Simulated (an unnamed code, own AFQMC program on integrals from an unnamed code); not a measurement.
**CH3Ge (doublet): quantum Monte Carlo beside coupled cluster at scale of all distances = 1.987, cc-pVDZ**

How near does AFQMC come to the top of the ladder for CH3Ge (doublet)?

Program: unnamed code, Gaussian basis, and an in-house AFQMC program on its integrals; all values are calculated. Level of theory: cc-pVDZ, frozen cores. These are calculated values, not measurements.

The runs, in order: PBE (unrestricted); r2SCAN (unrestricted); PBE0 (unrestricted); B3LYP (unrestricted); wB97M-V (unrestricted); B2PLYP (unrestricted); CCSD(T) on UHF; Phaseless AFQMC, CISD trial on UHF; Phaseless AFQMC, single-determinant trial on UHF.

### Step 1. What is computed

The geometry derives from a PBE0/def2-TZVP stationary point (not a proven minimum). All distances are scaled together. No spin-orbit coupling is included. The filled d shell of Ge may be among the frozen orbitals whatever the setting's name suggests; the logs give the count.

5 atoms, charge 0, spin multiplicity 2.

Atoms are counted from 1 here; the program's logs count them from 0.

No contacts short enough for the rule that draws bonds.

### Step 2. PBE (unrestricted)

in.yaml reads:

```yaml
crystal:
  periodic: [false, false, false]
  atoms:
    - {symbol: Ge, position_ang: [0.000096, 0.000000, 0.704267]}
    - {symbol: C, position_ang: [0.020397, 0.000000, -3.248496]}
    - {symbol: H, position_ang: [-2.088871, -0.000018, -3.822119]}
    - {symbol: H, position_ang: [0.919451, 1.777427, -4.111734]}
    - {symbol: H, position_ang: [0.919481, -1.777411, -4.111734]}
basis:
  gaussian: {orbitals: cc-pVDZ}
magnetization: {spin_polarized: true, initial_magnetization: 1}
hamiltonian: {xc: {name: PBE}}
output: {orbitals: {seedname: orbitals}}
```

Launch:

```sh
dft run in.yaml --threads 1 --pin off --events-out ev --progress --plain --max-ram 1843MiB
```

Output:

```text
Functional definition: PBE
  name "PBE"
  cite "Perdew, Burke & Ernzerhof, Phys. Rev. Lett. 77, 3865 (1996) doi:10.1103/PhysRevLett.77.3865"
  parent pbe
  parameter kappa = 0.804
  parameter beta = 0.06672455060314922
  exchange = pbe_x(kappa = kappa, mu = beta*pi^2/3)
  correlation = pbe_c(beta = beta)
729 factors; their error is unknown
mean field evaluation 1: about -57560.0092 eV, gradient 2.9e1 eV
mean field evaluation 2: about -57296.0230 eV, gradient 8.9e1 eV
mean field evaluation 4: about -57473.3616 eV, gradient 5.8e1 eV
mean field evaluation 8: about -57577.2981 eV, gradient 3.7e0 eV
mean field evaluation 16: about -57577.6479 eV, gradient 2.4e-5 eV
mean field evaluation 32: about -57577.6509 eV, gradient 3.7e-2 eV
mean field evaluation 64: about -57577.8775 eV, gradient 3.4e-4 eV
mean field evaluation 96: about -57577.6428 eV, gradient 1.4e0 eV
mean field evaluation 128: about -57577.3580 eV, gradient 1.8e0 eV
mean field evaluation 160: about -57572.2357 eV, gradient 1.7e1 eV
mean field evaluation 192: about -57577.7943 eV, gradient 1.2e0 eV
mean field evaluation 224: about -57577.3671 eV, gradient 1.6e0 eV
mean field -57577.88041791 eV, -2115.9480776690 hartree, gradient 8.0e-6 eV, S^2 1.958081; 17 other end points of the search recorded, 0 dependent functions left out
reference -57577.88046693 eV, -2115.9480794706 hartree; 21, 20 occupied and 35, 36 virtual orbitals, 729 factors
Total energy: -57577.88046693 eV, -2115.9480794706 hartree
```

Wall time 22 s (1 thread of Intel Xeon 6975P-C (Granite Rapids), shared host).

From the report: ⟨S²⟩ of the determinant 1.958 (pure doublet: 0.75). The determinant is far from a pure spin state, so its energy mixes those of several spin states (harmless only where they are near-degenerate, as at dissociation).

### Step 3. r2SCAN (unrestricted)

in.yaml: that of step 2 with these lines changed.

```diff
@@ -11,3 +11,2 @@
 magnetization: {spin_polarized: true, initial_magnetization: 1}
-hamiltonian: {xc: {name: PBE}}
-output: {orbitals: {seedname: orbitals}}
+hamiltonian: {xc: {name: r2SCAN}}
```

Same command.

Output:

```text
Functional definition: r2SCAN
  name "r2SCAN"
  cite "Furness, Kaplan, Ning, Perdew & Sun, J. Phys. Chem. Lett. 11, 8208 (2020) doi:10.1021/acs.jpclett.0c02405"
  cite "Furness, Kaplan, Ning, Perdew & Sun, J. Phys. Chem. Lett. 11, 9248 (2020) doi:10.1021/acs.jpclett.0c03077"
  parent r2scan
  parameter k0 = 0.174
  parameter k1 = 0.065
  parameter a1 = 4.9479
  exchange = r2scan_x(k0 = k0, k1 = k1, a1 = a1)
  correlation = r2scan_c
729 factors; their error is unknown
mean field evaluation 1: about -57570.1587 eV, gradient 2.6e1 eV
mean field evaluation 2: about -57391.2187 eV, gradient 8.2e1 eV
mean field evaluation 4: about -57482.4220 eV, gradient 5.9e1 eV
mean field evaluation 8: about -57585.6447 eV, gradient 2.5e0 eV
mean field evaluation 16: about -57586.6041 eV, gradient 4.5e-3 eV
mean field evaluation 32: about -57586.6043 eV, gradient 5.9e-2 eV
mean field evaluation 64: about -57586.4096 eV, gradient 2.7e0 eV
mean field evaluation 96: about -57586.5862 eV, gradient 2.4e-3 eV
mean field evaluation 128: about -57586.6032 eV, gradient 8.5e-4 eV
mean field evaluation 160: about -57586.3693 eV, gradient 6.6e-2 eV
mean field evaluation 192: about -57586.2359 eV, gradient 8.3e-1 eV
mean field evaluation 224: about -57585.7135 eV, gradient 9.0e-2 eV
mean field evaluation 256: about -57586.5229 eV, gradient 9.0e-3 eV
mean field evaluation 288: about -57582.7468 eV, gradient 8.3e0 eV
mean field evaluation 320: about -57586.6049 eV, gradient 3.5e-2 eV
mean field evaluation 352: about -57584.4408 eV, gradient 3.5e0 eV
mean field evaluation 384: about -57584.8252 eV, gradient 4.2e0 eV
mean field evaluation 416: about -57586.6029 eV, gradient 9.0e-2 eV
mean field -57586.60544683 eV, -2116.2687165680 hartree, gradient 2.3e-6 eV, S^2 2.579605; 20 other end points of the search recorded, 0 dependent functions left out
reference -57586.60546232 eV, -2116.2687171371 hartree; 21, 20 occupied and 35, 36 virtual orbitals, 729 factors
Total energy: -57586.60546232 eV, -2116.2687171371 hartree
```

It took 1.9 min on 1 thread of Intel Xeon 6975P-C (Granite Rapids), shared host.

From the report: ⟨S²⟩ of the determinant 2.580 (pure doublet: 0.75). The determinant is far from a pure spin state, so its energy mixes those of several spin states (harmless only where they are near-degenerate, as at dissociation).

### Step 4. PBE0 (unrestricted)

in.yaml: that of step 3 with these lines changed.

```diff
@@ -11,2 +11,3 @@
 magnetization: {spin_polarized: true, initial_magnetization: 1}
-hamiltonian: {xc: {name: r2SCAN}}
+hamiltonian: {xc: {name: PBE0}}
+output: {orbitals: {seedname: orbitals}}
```

Launched as before.

Output:

```text
Functional definition: PBE0
  name "PBE0"
  cite "Adamo & Barone, J. Chem. Phys. 110, 6158 (1999) doi:10.1063/1.478522"
  cite "Perdew, Burke & Ernzerhof, Phys. Rev. Lett. 77, 3865 (1996) doi:10.1103/PhysRevLett.77.3865"
  parent pbe
  parameter a = 0.25
  parameter kappa = 0.804
  parameter beta = 0.06672455060314922
  exchange = (1 - a)*pbe_x(kappa = kappa, mu = beta*pi^2/3) + a*exact_x
  correlation = pbe_c(beta = beta)
588 factors; integrals over basis functions are off by at most 1.1e-3 eV
mean field evaluation 1: about -57564.1792 eV, gradient 2.2e1 eV
mean field evaluation 2: about -57394.6776 eV, gradient 7.7e1 eV
mean field evaluation 4: about -57481.0903 eV, gradient 5.8e1 eV
mean field evaluation 8: about -57577.1267 eV, gradient 1.2e0 eV
mean field evaluation 16: about -57578.6728 eV, gradient 1.2e-1 eV
mean field evaluation 32: about -57578.6741 eV, gradient 5.0e-3 eV
mean field evaluation 64: about -57578.6468 eV, gradient 1.3e0 eV
mean field evaluation 96: about -57578.7266 eV, gradient 2.9e-1 eV
mean field evaluation 128: about -57578.7310 eV, gradient 2.0e-4 eV
mean field evaluation 160: about -57578.2801 eV, gradient 1.7e-1 eV
mean field evaluation 192: about -57577.5314 eV, gradient 9.3e-1 eV
mean field evaluation 224: about -57577.9549 eV, gradient 4.5e-2 eV
mean field evaluation 256: about -57578.6683 eV, gradient 4.0e-3 eV
mean field evaluation 288: about -57575.8200 eV, gradient 7.6e0 eV
mean field evaluation 320: about -57578.7021 eV, gradient 3.1e-1 eV
mean field evaluation 352: about -57578.6010 eV, gradient 1.5e0 eV
mean field evaluation 384: about -57578.9358 eV, gradient 2.9e-3 eV
mean field evaluation 416: about -57575.4966 eV, gradient 7.5e0 eV
mean field evaluation 448: about -57578.7909 eV, gradient 1.0e0 eV
mean field evaluation 480: about -57578.3971 eV, gradient 1.1e0 eV
mean field evaluation 512: about -57578.7304 eV, gradient 3.4e-2 eV
mean field -57578.93596553 eV, -2115.9868683287 hartree, gradient 2.1e-6 eV, S^2 2.691163; 30 other end points of the search recorded, 0 dependent functions left out
reference -57578.93600376 eV, -2115.9868697338 hartree; 21, 20 occupied and 35, 36 virtual orbitals, 588 factors
Total energy: -57578.93600376 eV, -2115.9868697338 hartree
```

Run time: 46 s. Hardware: 1 thread of Intel Xeon 6975P-C (Granite Rapids), shared host.

From the report: ⟨S²⟩ of the determinant 2.691 (pure doublet: 0.75). The determinant is far from a pure spin state, so its energy mixes those of several spin states (harmless only where they are near-degenerate, as at dissociation).

### Step 5. B3LYP (unrestricted)

in.yaml: that of step 4 with these lines changed.

```diff
@@ -11,3 +11,2 @@
 magnetization: {spin_polarized: true, initial_magnetization: 1}
-hamiltonian: {xc: {name: PBE0}}
-output: {orbitals: {seedname: orbitals}}
+hamiltonian: {xc: {name: B3LYP}}
```

Launched as before.

Output:

```text
Functional definition: B3LYP
  name "B3LYP"
  cite "Stephens, Devlin, Chabalowski & Frisch, J. Phys. Chem. 98, 11623 (1994) doi:10.1021/j100096a001"
  cite "Becke, Phys. Rev. A 38, 3098 (1988) doi:10.1103/PhysRevA.38.3098"
  cite "Lee, Yang & Parr, Phys. Rev. B 37, 785 (1988) doi:10.1103/PhysRevB.37.785"
  cite "Vosko, Wilk & Nusair, Can. J. Phys. 58, 1200 (1980) doi:10.1139/p80-159"
  parameter a0 = 0.2
  parameter ax = 0.72
  parameter ac = 0.81
  exchange = (1 - a0 - ax)*slater_x + ax*b88_x + a0*exact_x
  correlation = (1 - ac)*vwn_rpa_c + ac*lyp_c
588 factors; integrals over basis functions are off by at most 1.1e-3 eV
mean field evaluation 1: about -57573.9259 eV, gradient 2.3e1 eV
mean field evaluation 2: about -57399.9537 eV, gradient 7.9e1 eV
mean field evaluation 4: about -57488.2756 eV, gradient 5.7e1 eV
mean field evaluation 8: about -57588.3231 eV, gradient 2.0e0 eV
mean field evaluation 16: about -57589.1019 eV, gradient 5.3e-2 eV
mean field evaluation 32: about -57589.1023 eV, gradient 6.0e-3 eV
mean field evaluation 64: about -57588.8017 eV, gradient 3.5e0 eV
mean field evaluation 96: about -57589.0315 eV, gradient 2.2e-1 eV
mean field evaluation 128: about -57589.0477 eV, gradient 4.8e-2 eV
mean field evaluation 160: about -57589.0480 eV, gradient 1.3e-4 eV
mean field evaluation 192: about -57588.8378 eV, gradient 1.3e-1 eV
mean field evaluation 224: about -57587.6628 eV, gradient 1.8e-2 eV
mean field evaluation 256: about -57588.8367 eV, gradient 3.1e-2 eV
mean field evaluation 288: about -57588.1285 eV, gradient 4.1e-5 eV
mean field evaluation 320: about -57589.1041 eV, gradient 3.6e-3 eV
mean field evaluation 352: about -57589.1046 eV, gradient 4.8e-2 eV
mean field evaluation 384: about -57589.0376 eV, gradient 1.3e-5 eV
mean field evaluation 416: about -57589.1036 eV, gradient 2.3e-6 eV
mean field -57589.10358349 eV, -2116.3605213970 hartree, gradient 2.3e-6 eV, S^2 2.415741; 18 other end points of the search recorded, 0 dependent functions left out
reference -57589.10389622 eV, -2116.3605328894 hartree; 21, 20 occupied and 35, 36 virtual orbitals, 588 factors
Total energy: -57589.10389622 eV, -2116.3605328894 hartree
```

Run time: 43 s. Hardware: 1 thread of Intel Xeon 6975P-C (Granite Rapids), shared host.

From the report: ⟨S²⟩ of the determinant 2.416 (pure doublet: 0.75). The determinant is far from a pure spin state, so its energy mixes those of several spin states (harmless only where they are near-degenerate, as at dissociation).

### Step 6. wB97M-V (unrestricted)

in.yaml: that of step 5 with these lines changed.

```diff
@@ -11,2 +11,3 @@
 magnetization: {spin_polarized: true, initial_magnetization: 1}
-hamiltonian: {xc: {name: B3LYP}}
+hamiltonian: {xc: {name: wB97M-V}}
+output: {orbitals: {seedname: orbitals}}
```

The command is unchanged.

Output:

```text
Functional definition: wB97M-V
  name "wB97M-V"
  cite "Mardirossian & Head-Gordon, J. Chem. Phys. 144, 214110 (2016) doi:10.1063/1.4952647"
  cite "Becke, J. Chem. Phys. 107, 8554 (1997) doi:10.1063/1.475007"
  cite "Vydrov & Van Voorhis, J. Chem. Phys. 133, 244103 (2010) doi:10.1063/1.3521275"
  # Of w^i u^j: cxij and so on, Table III.
  parameter omega = 0.3/bohr
  parameter cx = 0.15
  parameter cx01 = 1.007
  parameter cx10 = 0.259
  parameter css00 = 0.443
  parameter css04 = -1.437
  parameter css10 = -4.535
  parameter css20 = -3.390
  parameter css43 = 4.278
  parameter cos00 = 1.000
  parameter cos10 = 1.358
  parameter cos20 = 2.924
  parameter cos21 = -8.812
  parameter cos60 = -1.390
  parameter cos61 = 9.142
  parameter b = 6.0
  parameter c = 0.01
  gx(w, u) = 1 - cx + cx01*u + cx10*w
  gss(w, u) = css00 + css04*u^4 + css10*w + css20*w^2 + css43*w^4*u^3
  gos(w, u) = cos00 + cos10*w + (cos20 + cos21*u)*w^2 + (cos60 + cos61*u)*w^6
  exchange = spin_sum(e_x_unif_sr(omega)*gx(b97_w, b97_u_x)) + cx*exact_x_sr(omega) + exact_x_lr(omega)
  correlation = spin_sum(e_c_pw_mod_same_spin*gss(b97_w, b97_u_same))
      + integral(e_c_pw_mod_opposite_spin*gos(b97_w_opposite, b97_u_opposite)) + vv10(b, c)
588 factors; integrals over basis functions are off by at most 1.1e-3 eV
181 factors; integrals over basis functions are off by at most 2.6e-5 eV
mean field evaluation 1: about -57571.3587 eV, gradient 1.7e1 eV
mean field evaluation 2: about -57468.8547 eV, gradient 6.6e1 eV
mean field evaluation 4: about -57578.2007 eV, gradient 1.5e1 eV
mean field evaluation 8: about -57582.5635 eV, gradient 2.1e0 eV
mean field evaluation 16: about -57583.3063 eV, gradient 2.9e-1 eV
mean field evaluation 32: about -57583.3123 eV, gradient 7.5e-4 eV
mean field evaluation 64: about -57583.3130 eV, gradient 8.4e-3 eV
mean field evaluation 96: about -57583.1209 eV, gradient 1.9e-2 eV
mean field evaluation 128: about -57583.1298 eV, gradient 5.8e-3 eV
mean field evaluation 160: about -57583.1273 eV, gradient 5.5e-3 eV
mean field evaluation 192: about -57579.9132 eV, gradient 5.7e0 eV
mean field -57583.31301397 eV, -2116.1477218918 hartree, gradient 2.3e-6 eV, S^2 2.686494; 9 other end points of the search recorded, 0 dependent functions left out
reference -57583.31305689 eV, -2116.1477234692 hartree; 21, 20 occupied and 35, 36 virtual orbitals, 588 factors
Total energy: -57583.31305689 eV, -2116.1477234692 hartree
```

It took 96 s on 1 thread of Intel Xeon 6975P-C (Granite Rapids), shared host; peak memory 0.28 GiB.

From the report: ⟨S²⟩ of the determinant 2.686 (pure doublet: 0.75). The determinant is far from a pure spin state, so its energy mixes those of several spin states (harmless only where they are near-degenerate, as at dissociation).

### Step 7. B2PLYP (unrestricted)

in.yaml: that of step 6 with these lines changed.

```diff
@@ -11,3 +11,3 @@
 magnetization: {spin_polarized: true, initial_magnetization: 1}
-hamiltonian: {xc: {name: wB97M-V}}
-output: {orbitals: {seedname: orbitals}}
+hamiltonian: {xc: {name: B2PLYP}}
+correlation: {electrons: outside_noble_gas}
```

Launched as before.

Output:

```text
Functional definition: B2PLYP
  name "B2PLYP"
  cite "Grimme, J. Chem. Phys. 124, 034108 (2006) doi:10.1063/1.2148954"
  cite "Becke, Phys. Rev. A 38, 3098 (1988) doi:10.1103/PhysRevA.38.3098"
  cite "Lee, Yang & Parr, Phys. Rev. B 37, 785 (1988) doi:10.1103/PhysRevB.37.785"
  parameter a = 0.53
  parameter c = 0.27
  exchange = (1 - a)*b88_x + a*exact_x
  correlation = (1 - c)*lyp_c + c*(mp2_os + mp2_ss)
588 factors; integrals over basis functions are off by at most 1.1e-3 eV
mean field evaluation 1: about -57560.1994 eV, gradient 1.7e1 eV
mean field evaluation 2: about -57560.2131 eV, gradient 1.7e1 eV
mean field evaluation 4: about -57479.4157 eV, gradient 5.8e1 eV
mean field evaluation 8: about -57570.7461 eV, gradient 2.6e0 eV
mean field evaluation 16: about -57573.4366 eV, gradient 1.6e-2 eV
mean field evaluation 32: about -57573.4368 eV, gradient 9.6e-3 eV
mean field evaluation 64: about -57573.5462 eV, gradient 3.7e-1 eV
mean field evaluation 96: about -57573.5541 eV, gradient 9.5e-3 eV
mean field evaluation 128: about -57560.1994 eV, gradient 1.7e1 eV
mean field evaluation 160: about -57573.1789 eV, gradient 4.7e-2 eV
mean field evaluation 192: about -57572.5057 eV, gradient 3.2e-3 eV
mean field evaluation 224: about -57573.6918 eV, gradient 1.5e-5 eV
mean field evaluation 256: about -57573.5471 eV, gradient 2.7e-1 eV
mean field evaluation 288: about -57572.2922 eV, gradient 4.9e0 eV
mean field evaluation 320: about -57573.6923 eV, gradient 9.5e-4 eV
mean field evaluation 352: about -57572.1968 eV, gradient 5.3e-1 eV
mean field evaluation 384: about -57568.6461 eV, gradient 1.1e1 eV
mean field evaluation 416: about -57573.6922 eV, gradient 4.7e-2 eV
mean field evaluation 448: about -57572.9753 eV, gradient 1.8e0 eV
mean field evaluation 480: about -57573.2818 eV, gradient 1.9e-2 eV
mean field evaluation 512: about -57573.5543 eV, gradient 1.5e-1 eV
mean field -57573.69229954 eV, -2115.7941671577 hartree, gradient 5.6e-10 eV, S^2 3.067959; 23 other end points of the search recorded, 0 dependent functions left out
15 core orbitals not correlated: weight in the atoms' cores, before any rotation towards them, 1.000 or more for the frozen orbitals, at most 0.000 for the correlated occupied ones
reference -57573.69249656 eV, -2115.7941743983 hartree; 6, 5 occupied and 35, 36 virtual orbitals, 588 factors
second order -4.15357064 eV of doubles, -0.00000000 eV of singles
Total energy: -57574.81396064 eV, -2115.8353874428 hartree
```

Wall time 1.7 min (1 thread of Intel Xeon 6975P-C (Granite Rapids), shared host).

From the report: ⟨S²⟩ of the determinant 3.068 (pure doublet: 0.75). The determinant is far from a pure spin state, so its energy mixes those of several spin states (harmless only where they are near-degenerate, as at dissociation).

[end of part 1 of 2]
